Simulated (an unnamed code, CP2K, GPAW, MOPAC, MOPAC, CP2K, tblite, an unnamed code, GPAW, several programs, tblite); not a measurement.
**SO2: cheap methods against density-functional theory**

Aim: run SO2 through methods of unlike cost and see what each gets, and at what price.

Computed with MOPAC, CP2K, tblite, the unnamed code, GPAW (versions at each run) (no spin polarisation, static lattice; gaps from single points on the cell relaxed beforehand with r²SCAN+rVV10, unless a step's input says otherwise).

5 further runs of the same task are left out: 5 set aside as unsound or not needed.

## Step 1: Starting point

Symmetry: Aea2, No. 41, orthorhombic system. Conventional cell: a = 5.855 Å, b = 5.790 Å, c = 5.991 Å, α = 90.00°, β = 90.00°, γ = 90.00°. Around S (site symmetry 2) lie 2 O at 1.44 Å. O (site symmetry 1) is surrounded by 1 S at 1.44 Å.

As a file:

```xyz
6
Lattice="5.8552 0.0000 0.0000 0.0000 2.8949 2.9955 0.0000 -2.8949 2.9955" Properties=species:S:1:pos:R:3 pbc="T T T"
S     0.0000    0.0000   -0.0365
S     2.9276    0.0000    2.9589
O     0.8422   -2.0035    3.7207
O     5.0130    2.0035    3.7207
O     2.0854    0.8914    3.7207
O     3.7699   -0.8914    3.7207
```

## Step 2: PM6 (semi-empirical, MOPAC 23.2.5)

The gap of PM6 and PM7 is a difference of Hartree-Fock-like orbital energies, with no screening; it often comes out too large, and it hangs on the parameters.

File run.mop:

```
PM6 1SCF GRADIENTS AUX(PRECISION=6) THREADS=1
crystal as a cluster of 2x2x2 conventional cells

S 0.000000 1 0.000000 1 11.945292 1
S 2.927619 1 0.000000 1 2.958916 1
O 0.842234 1 9.575986 1 3.720658 1
O 5.013003 1 2.003511 1 3.720658 1
O 2.085385 1 0.891363 1 3.720658 1
O 3.769853 1 10.688134 1 3.720658 1
S 0.000000 1 5.789749 1 11.945292 1
S 2.927619 1 5.789749 1 2.958916 1
O 0.842234 1 3.786237 1 3.720658 1
O 5.013003 1 7.793260 1 3.720658 1
O 2.085385 1 6.681112 1 3.720658 1
O 3.769853 1 4.898386 1 3.720658 1
S 0.000000 1 2.894874 1 2.958916 1
S 2.927619 1 2.894874 1 5.954375 1
O 0.842234 1 0.891363 1 6.716117 1
O 5.013003 1 4.898386 1 6.716117 1
O 2.085385 1 3.786237 1 6.716117 1
O 3.769853 1 2.003511 1 6.716117 1
S 0.000000 1 0.000000 1 5.954375 1
S 2.927619 1 0.000000 1 8.949834 1
O 0.842234 1 9.575986 1 9.711575 1
O 5.013003 1 2.003511 1 9.711575 1
O 2.085385 1 0.891363 1 9.711575 1
O 3.769853 1 10.688134 1 9.711575 1
S 0.000000 1 8.684623 1 2.958916 1
S 2.927619 1 8.684623 1 5.954375 1
O 0.842234 1 6.681112 1 6.716117 1
O 5.013003 1 10.688134 1 6.716117 1
O 2.085385 1 9.575986 1 6.716117 1
O 3.769853 1 7.793260 1 6.716117 1
S 0.000000 1 5.789749 1 5.954375 1
S 2.927619 1 5.789749 1 8.949834 1
O 0.842234 1 3.786237 1 9.711575 1
O 5.013003 1 7.793260 1 9.711575 1
O 2.085385 1 6.681112 1 9.711575 1
O 3.769853 1 4.898386 1 9.711575 1
S 0.000000 1 2.894874 1 8.949834 1
S 2.927619 1 2.894874 1 11.945292 1
O 0.842234 1 0.891363 1 0.725199 1
O 5.013003 1 4.898386 1 0.725199 1
O 2.085385 1 3.786237 1 0.725199 1
O 3.769853 1 2.003511 1 0.725199 1
S 0.000000 1 8.684623 1 8.949834 1
S 2.927619 1 8.684623 1 11.945292 1
O 0.842234 1 6.681112 1 0.725199 1
O 5.013003 1 10.688134 1 0.725199 1
O 2.085385 1 9.575986 1 0.725199 1
O 3.769853 1 7.793260 1 0.725199 1
S 5.855237 1 0.000000 1 11.945292 1
S 8.782856 1 0.000000 1 2.958916 1
O 6.697471 1 9.575986 1 3.720658 1
O 10.868240 1 2.003511 1 3.720658 1
O 7.940622 1 0.891363 1 3.720658 1
O 9.625090 1 10.688134 1 3.720658 1
S 5.855237 1 5.789749 1 11.945292 1
S 8.782856 1 5.789749 1 2.958916 1
O 6.697471 1 3.786237 1 3.720658 1
O 10.868240 1 7.793260 1 3.720658 1
O 7.940622 1 6.681112 1 3.720658 1
O 9.625090 1 4.898386 1 3.720658 1
S 5.855237 1 2.894874 1 2.958916 1
S 8.782856 1 2.894874 1 5.954375 1
O 6.697471 1 0.891363 1 6.716117 1
O 10.868240 1 4.898386 1 6.716117 1
O 7.940622 1 3.786237 1 6.716117 1
O 9.625090 1 2.003511 1 6.716117 1
S 5.855237 1 0.000000 1 5.954375 1
S 8.782856 1 0.000000 1 8.949834 1
O 6.697471 1 9.575986 1 9.711575 1
O 10.868240 1 2.003511 1 9.711575 1
O 7.940622 1 0.891363 1 9.711575 1
O 9.625090 1 10.688134 1 9.711575 1
S 5.855237 1 8.684623 1 2.958916 1
S 8.782856 1 8.684623 1 5.954375 1
O 6.697471 1 6.681112 1 6.716117 1
O 10.868240 1 10.688134 1 6.716117 1
O 7.940622 1 9.575986 1 6.716117 1
O 9.625090 1 7.793260 1 6.716117 1
S 5.855237 1 5.789749 1 5.954375 1
S 8.782856 1 5.789749 1 8.949834 1
O 6.697471 1 3.786237 1 9.711575 1
O 10.868240 1 7.793260 1 9.711575 1
O 7.940622 1 6.681112 1 9.711575 1
O 9.625090 1 4.898386 1 9.711575 1
S 5.855237 1 2.894874 1 8.949834 1
S 8.782856 1 2.894874 1 11.945292 1
O 6.697471 1 0.891363 1 0.725199 1
O 10.868240 1 4.898386 1 0.725199 1
O 7.940622 1 3.786237 1 0.725199 1
O 9.625090 1 2.003511 1 0.725199 1
S 5.855237 1 8.684623 1 8.949834 1
S 8.782856 1 8.684623 1 11.945292 1
O 6.697471 1 6.681112 1 0.725199 1
O 10.868240 1 10.688134 1 0.725199 1
O 7.940622 1 9.575986 1 0.725199 1
O 9.625090 1 7.793260 1 0.725199 1
Tv 11.710474 1 0.000000 1 0.000000 1
Tv 0.000000 1 11.579497 1 0.000000 1
Tv 0.000000 1 0.000000 1 11.981835 1
```

Command:

```
> mopac run.mop
```

What it wrote, cut to the lines that bear on the results:

```text
[...]
           Empirical Formula: O64 S32  =    96 atoms
[...]
     SCF FIELD WAS ACHIEVED
[...]
                                                       MOPAC v23.2.5 Linux
          FINAL HEAT OF FORMATION =      -2243.93043 KCAL/MOL =   -9388.60491 KJ/MOL
          H.o.F. per unit cell    =        -70.12283 KCAL, for 32 unit cells, unit cell = O2 S1
          GRADIENT NORM           =        323.08101          =       32.97432 PER ATOM
          IONIZATION POTENTIAL    =          6.666036 EV
          HOMO LUMO ENERGIES (EV) =         -6.666  1.873
          NO. OF FILLED LEVELS    =        288
          MOLECULAR WEIGHT        =       2049.8816         POINT GROUP:  C1
          VOLUME OF UNIT CELL     =       1624.754 CUBIC ANGSTROMS
          DENSITY                 =          2.095 GRAMS/CC
                              A   =         11.710 ANGSTROMS
                              B   =         11.579 ANGSTROMS
                              C   =         11.982 ANGSTROMS
[...]
                             CARTESIAN COORDINATES
   1    S        0.000000000     0.000000000    11.945292000
   2    S        2.927619000     0.000000000     2.958916000
   3    O        0.842234000     9.575986000     3.720658000
   4    O        5.013003000     2.003511000     3.720658000
   5    O        2.085385000     0.891363000     3.720658000
   6    O        3.769853000    10.688134000     3.720658000
   7    S        0.000000000     5.789749000    11.945292000
   8    S        2.927619000     5.789749000     2.958916000
   9    O        0.842234000     3.786237000     3.720658000
  10    O        5.013003000     7.793260000     3.720658000
  11    O        2.085385000     6.681112000     3.720658000
  12    O        3.769853000     4.898386000     3.720658000
  13    S        0.000000000     2.894874000     2.958916000
[...]
 * JOB ENDED NORMALLY *
[...]
```

It took 7.6 s on 1 thread of Arm Neoverse V2, shared host; peak memory 0.07 GiB.

Gap 8.54 eV. The 96 atoms of the cluster fold only a few k-points onto the zone centre, so gap and energy may not be converged in the cluster's size.

## Step 3: PM7 (semi-empirical, MOPAC 23.2.5)

File run.mop:

```
PM7 1SCF GRADIENTS AUX(PRECISION=6) THREADS=1
crystal as a cluster of 2x2x2 conventional cells

S 0.000000 1 0.000000 1 11.945292 1
S 2.927619 1 0.000000 1 2.958916 1
O 0.842234 1 9.575986 1 3.720658 1
O 5.013003 1 2.003511 1 3.720658 1
O 2.085385 1 0.891363 1 3.720658 1
O 3.769853 1 10.688134 1 3.720658 1
S 0.000000 1 5.789749 1 11.945292 1
S 2.927619 1 5.789749 1 2.958916 1
O 0.842234 1 3.786237 1 3.720658 1
O 5.013003 1 7.793260 1 3.720658 1
O 2.085385 1 6.681112 1 3.720658 1
O 3.769853 1 4.898386 1 3.720658 1
S 0.000000 1 2.894874 1 2.958916 1
S 2.927619 1 2.894874 1 5.954375 1
O 0.842234 1 0.891363 1 6.716117 1
O 5.013003 1 4.898386 1 6.716117 1
O 2.085385 1 3.786237 1 6.716117 1
O 3.769853 1 2.003511 1 6.716117 1
S 0.000000 1 0.000000 1 5.954375 1
S 2.927619 1 0.000000 1 8.949834 1
O 0.842234 1 9.575986 1 9.711575 1
O 5.013003 1 2.003511 1 9.711575 1
O 2.085385 1 0.891363 1 9.711575 1
O 3.769853 1 10.688134 1 9.711575 1
S 0.000000 1 8.684623 1 2.958916 1
S 2.927619 1 8.684623 1 5.954375 1
O 0.842234 1 6.681112 1 6.716117 1
O 5.013003 1 10.688134 1 6.716117 1
O 2.085385 1 9.575986 1 6.716117 1
O 3.769853 1 7.793260 1 6.716117 1
S 0.000000 1 5.789749 1 5.954375 1
S 2.927619 1 5.789749 1 8.949834 1
O 0.842234 1 3.786237 1 9.711575 1
O 5.013003 1 7.793260 1 9.711575 1
O 2.085385 1 6.681112 1 9.711575 1
O 3.769853 1 4.898386 1 9.711575 1
S 0.000000 1 2.894874 1 8.949834 1
S 2.927619 1 2.894874 1 11.945292 1
O 0.842234 1 0.891363 1 0.725199 1
O 5.013003 1 4.898386 1 0.725199 1
O 2.085385 1 3.786237 1 0.725199 1
O 3.769853 1 2.003511 1 0.725199 1
S 0.000000 1 8.684623 1 8.949834 1
S 2.927619 1 8.684623 1 11.945292 1
O 0.842234 1 6.681112 1 0.725199 1
O 5.013003 1 10.688134 1 0.725199 1
O 2.085385 1 9.575986 1 0.725199 1
O 3.769853 1 7.793260 1 0.725199 1
S 5.855237 1 0.000000 1 11.945292 1
S 8.782856 1 0.000000 1 2.958916 1
O 6.697471 1 9.575986 1 3.720658 1
O 10.868240 1 2.003511 1 3.720658 1
O 7.940622 1 0.891363 1 3.720658 1
O 9.625090 1 10.688134 1 3.720658 1
S 5.855237 1 5.789749 1 11.945292 1
S 8.782856 1 5.789749 1 2.958916 1
O 6.697471 1 3.786237 1 3.720658 1
O 10.868240 1 7.793260 1 3.720658 1
O 7.940622 1 6.681112 1 3.720658 1
O 9.625090 1 4.898386 1 3.720658 1
S 5.855237 1 2.894874 1 2.958916 1
S 8.782856 1 2.894874 1 5.954375 1
O 6.697471 1 0.891363 1 6.716117 1
O 10.868240 1 4.898386 1 6.716117 1
O 7.940622 1 3.786237 1 6.716117 1
O 9.625090 1 2.003511 1 6.716117 1
S 5.855237 1 0.000000 1 5.954375 1
S 8.782856 1 0.000000 1 8.949834 1
O 6.697471 1 9.575986 1 9.711575 1
O 10.868240 1 2.003511 1 9.711575 1
O 7.940622 1 0.891363 1 9.711575 1
O 9.625090 1 10.688134 1 9.711575 1
S 5.855237 1 8.684623 1 2.958916 1
S 8.782856 1 8.684623 1 5.954375 1
O 6.697471 1 6.681112 1 6.716117 1
O 10.868240 1 10.688134 1 6.716117 1
O 7.940622 1 9.575986 1 6.716117 1
O 9.625090 1 7.793260 1 6.716117 1
S 5.855237 1 5.789749 1 5.954375 1
S 8.782856 1 5.789749 1 8.949834 1
O 6.697471 1 3.786237 1 9.711575 1
O 10.868240 1 7.793260 1 9.711575 1
O 7.940622 1 6.681112 1 9.711575 1
O 9.625090 1 4.898386 1 9.711575 1
S 5.855237 1 2.894874 1 8.949834 1
S 8.782856 1 2.894874 1 11.945292 1
O 6.697471 1 0.891363 1 0.725199 1
O 10.868240 1 4.898386 1 0.725199 1
O 7.940622 1 3.786237 1 0.725199 1
O 9.625090 1 2.003511 1 0.725199 1
S 5.855237 1 8.684623 1 8.949834 1
S 8.782856 1 8.684623 1 11.945292 1
O 6.697471 1 6.681112 1 0.725199 1
O 10.868240 1 10.688134 1 0.725199 1
O 7.940622 1 9.575986 1 0.725199 1
O 9.625090 1 7.793260 1 0.725199 1
Tv 11.710474 1 0.000000 1 0.000000 1
Tv 0.000000 1 11.579497 1 0.000000 1
Tv 0.000000 1 0.000000 1 11.981835 1
```

Command:

```
> mopac run.mop
```

What it wrote:

```text
be used
 *  1SCF       - DO 1 SCF AND THEN STOP
 *  THREADS=1  - MULTI-THREADING NOT USED
 *  T=         - A TIME OF 172800.0 SECONDS REQUESTED
 *  DUMP=N     - RESTART FILE WRITTEN EVERY 7200.0 SECONDS REQUESTED
 *  AUX        - OUTPUT AUXILIARY INFORMATION
 *  GRADIENTS  - ALL GRADIENTS TO BE PRINTED
 *******************************************************************************
PM7 1SCF GRADIENTS AUX(PRECISION=6) THREADS=1
 crystal as a cluster of 2x2x2 conventional cells

   ATOM   CHEMICAL          X               Y               Z
  NUMBER   SYMBOL      (ANGSTROMS)     (ANGSTROMS)     (ANGSTROMS)

     1       S          0.00000000  *   0.00000000  *  11.94529200  *
     2       S          2.92761900  *   0.00000000  *   2.95891600  *
     3       O          0.84223400  *   9.57598600  *   3.72065800  *
[... 95 lines of this table left out ...]
    99      Tv          0.00000000  *   0.00000000  *  11.98183500  *

                   THE SYSTEM IS A SOLID

                UNIT CELL TRANSLATION VECTORS

              X                Y              Z
    T1 =    11.7104740      0.0000000      0.0000000
    T2 =     0.0000000     11.5794970      0.0000000
    T3 =     0.0000000      0.0000000     11.9818350

          CARTESIAN COORDINATES

    NO.       ATOM           X           Y           Z

     1         S          0.0000      0.0000     11.9453
     2         S          2.9276      0.0000      2.9589
     3         O          0.8422      9.5760      3.7207
[... 92 lines of this table left out ...]
    96         O          9.6251      7.7933      0.7252

 General Reference for PM7:
 "Optimization of Parameters for Semiempirical Methods VI: More Modifications to the
 NDDO Approximations and Re-optimization of Parameters", J. J. P. Stewart, J. Mol. Mod., 1:32, 19 (2013)

           Empirical Formula: O64 S32  =    96 atoms

      RHF CALCULATION, NO. OF DOUBLY OCCUPIED LEVELS = 288

                   THE SYSTEM IS A SOLID

                UNIT CELL TRANSLATION VECTORS

              X                Y              Z
    T1 =    11.7104740      0.0000000      0.0000000
    T2 =     0.0000000     11.5794970      0.0000000
    T3 =     0.0000000      0.0000000     11.9818350

 -------------------------------------------------------------------------------
 PM7 1SCF GRADIENTS AUX(PRECISION=6) THREADS=1
 crystal as a cluster of 2x2x2 conventional cells

     1SCF WAS SPECIFIED, SO BFGS WAS NOT USED
     SCF FIELD WAS ACHIEVED

                              PM7 CALCULATION
                                                       MOPAC v23.2.5 Linux

          FINAL HEAT OF FORMATION =      -2453.77034 KCAL/MOL =  -10266.57511 KJ/MOL
          H.o.F. per unit cell    =        -76.68032 KCAL, for 32 unit cells, unit cell = O2 S1

          GRADIENT NORM           =         73.72416          =       7.52444 PER ATOM
          IONIZATION POTENTIAL    =          6.557841 EV
          HOMO LUMO ENERGIES (EV) =         -6.558  2.426
          NO. OF FILLED LEVELS    =        288
          MOLECULAR WEIGHT        =       2049.8816         POINT GROUP:  C1

          VOLUME OF UNIT CELL     =       1624.754 CUBIC ANGSTROMS

          DENSITY                 =          2.095 GRAMS/CC
                              A   =         11.710 ANGSTROMS
                              B   =         11.579 ANGSTROMS
                              C   =         11.982 ANGSTROMS
                            ALPHA =         90.000 DEGREES
                            BETA  =         90.000 DEGREES
                            GAMMA =         90.000 DEGREES

[... 24 lines left out ...]
       FINAL  POINT  AND  DERIVATIVES
[... 133 lines left out ...]
    132         44  S    CARTESIAN Z    11.945292     -5.004055  KCAL/ANGSTROM
    133         45  O    CARTESIAN X     0.842234     -2.218258  KCAL/ANGSTROM
    134         45  O    CARTESIAN Y     6.681112     -3.331207  KCAL/ANGSTROM
    135         45  O    CARTESIAN Z     0.725199      2.466400  KCAL/ANGSTROM
    136         46  O    CARTESIAN X     5.013003      2.191073  KCAL/ANGSTROM
    137         46  O    CARTESIAN Y    10.688134      3.302231  KCAL/ANGSTROM
    138         46  O    CARTESIAN Z     0.725199      2.466501  KCAL/ANGSTROM
    139         47  O    CARTESIAN X     2.085385      2.218432  KCAL/ANGSTROM
    140         47  O    CARTESIAN Y     9.575986     -3.297741  KCAL/ANGSTROM
    141         47  O    CARTESIAN Z     0.725199      2.501052  KCAL/ANGSTROM
    142         48  O    CARTESIAN X     3.769853     -2.178716  KCAL/ANGSTROM
    143         48  O    CARTESIAN Y     7.793260      3.337316  KCAL/ANGSTROM
    144         48  O    CARTESIAN Z     0.725199      2.502864  KCAL/ANGSTROM
    145         49  S    CARTESIAN X     5.855237      0.034654  KCAL/ANGSTROM
    146         49  S    CARTESIAN Y     0.000000      0.036620  KCAL/ANGSTROM
    147         49  S    CARTESIAN Z    11.945292     -4.932736  KCAL/ANGSTROM
    148         50  S    CARTESIAN X     8.782856     -0.042826  KCAL/ANGSTROM
    149         50  S    CARTESIAN Y     0.000000     -0.041596  KCAL/ANGSTROM
    150         50  S    CARTESIAN Z     2.958916     -5.005311  KCAL/ANGSTROM
    151         51  O    CARTESIAN X     6.697471     -2.147734  KCAL/ANGSTROM
    152         51  O    CARTESIAN Y     9.575986     -3.259480  KCAL/ANGSTROM
    153         51  O    CARTESIAN Z     3.720658      2.536836  KCAL/ANGSTROM
    154         52  O    CARTESIAN X    10.868240      2.180373  KCAL/ANGSTROM
    155         52  O    CARTESIAN Y     2.003511      3.293062  KCAL/ANGSTROM
    156         52  O    CARTESIAN Z     3.720658      2.538198  KCAL/ANGSTROM
    157         53  O    CARTESIAN X     7.940622      2.219361  KCAL/ANGSTROM
    158         53  O    CARTESIAN Y     0.891363     -3.296823  KCAL/ANGSTROM
    159         53  O    CARTESIAN Z     3.720658      2.501824  KCAL/ANGSTROM
    160         54  O    CARTESIAN X     9.625090  
[...]
 *   0.89136300  *   0.72519900  *
    40       O          5.01300300  *   4.89838600  *   0.72519900  *
    41       O          2.08538500  *   3.78623700  *   0.72519900  *
[... 57 lines of this table left out ...]
    99      Tv          0.00000000  *   0.00000000  *  11.98183500  *

                             CARTESIAN COORDINATES

   1    S        0.000000000     0.000000000    11.945292000
   2    S        2.927619000     0.000000000     2.958916000
   3    O        0.842234000     9.575986000     3.720658000
[... 92 lines of this table left out ...]
  96    O        9.625090000     7.793260000     0.725199000

           Empirical Formula: O64 S32  =    96 atoms

                  EIGENVALUES
 -27.11570 -27.11450 -27.11449 -27.11261 -27.09735 -27.09735 -27.09582 -27.09582
 -27.09341 -27.09341 -27.09341 -27.09341 -27.09287 -27.09287 -27.09287 -27.09287
 -27.09246 -27.09246 -27.09246 -27.09246 -27.09160 -27.09160 -27.09159 -27.09159
[... 64 lines of this table left out ...]
   9.13241   9.13241   9.14284   9.14284   9.16039   9.17565   9.17565   9.19057

              NET ATOMIC CHARGES AND DIPOLE CONTRIBUTIONS

  ATOM NO.   TYPE          CHARGE      No. of ELECS.   s-Pop       p-Pop       d-Pop
    1          S           1.758291        4.2417     1.81127     2.00752     0.42292
    2          S           1.758290        4.2417     1.81127     2.00752     0.42292
    3          O          -0.879145        6.8791     1.88688     4.99226
[... 92 lines of this table left out ...]
   96          O          -0.879145        6.8791     1.88688     4.99226

          ATOMIC ORBITAL ELECTRON POPULATIONS

     Atom    s        px        py        pz      x^2-y^2     xz        z^2       yz        xy
    1  S   1.81127   0.57718   0.58038   0.84996   0.06597   0.05485   0.05652   0.06039   0.18519
    2  S   1.81127   0.57718   0.58038   0.84996   0.06597   0.05485   0.05652   0.06039   0.18519
    3  O   1.88688   1.62070   1.61257   1.75899
[... 92 lines of this table left out ...]
   96  O   1.88688   1.62070   1.61257   1.75899

 **********************
 *                    *
 * JOB ENDED NORMALLY *
 *                    *
 **********************

 TOTAL JOB TIME:             7.09 SECONDS

 == MOPAC DONE ==
```

Wall time 7.3 s (1 thread of Arm Neoverse V2, shared host); peak memory 0.071 GiB.

Gap 8.98 eV. The 96 atoms of the cluster fold only a few k-points onto the zone centre, so gap and energy may not be converged in the cluster's size.

Further single points at scaled volumes (the reference cell, shape and fractional coordinates held; logs not shown):

```
volume (Å³/atom)  energy (meV/atom, from the lowest)
           14.89                               103.0
           15.91                                26.7
           16.92                                 0.0
           17.94                                12.2
           18.96                                52.3
```

A third-order Birch-Murnaghan fit gives V₀ = 17.08 Å³ an atom and B₀ = 96 GPa, with shape and fractional coordinates held. Such scaling stretches the stiff bonds within layers or molecular units too, so it hides the weak binding between them and B₀ can lie far above the relaxed modulus.

[end of part 1 of 3]
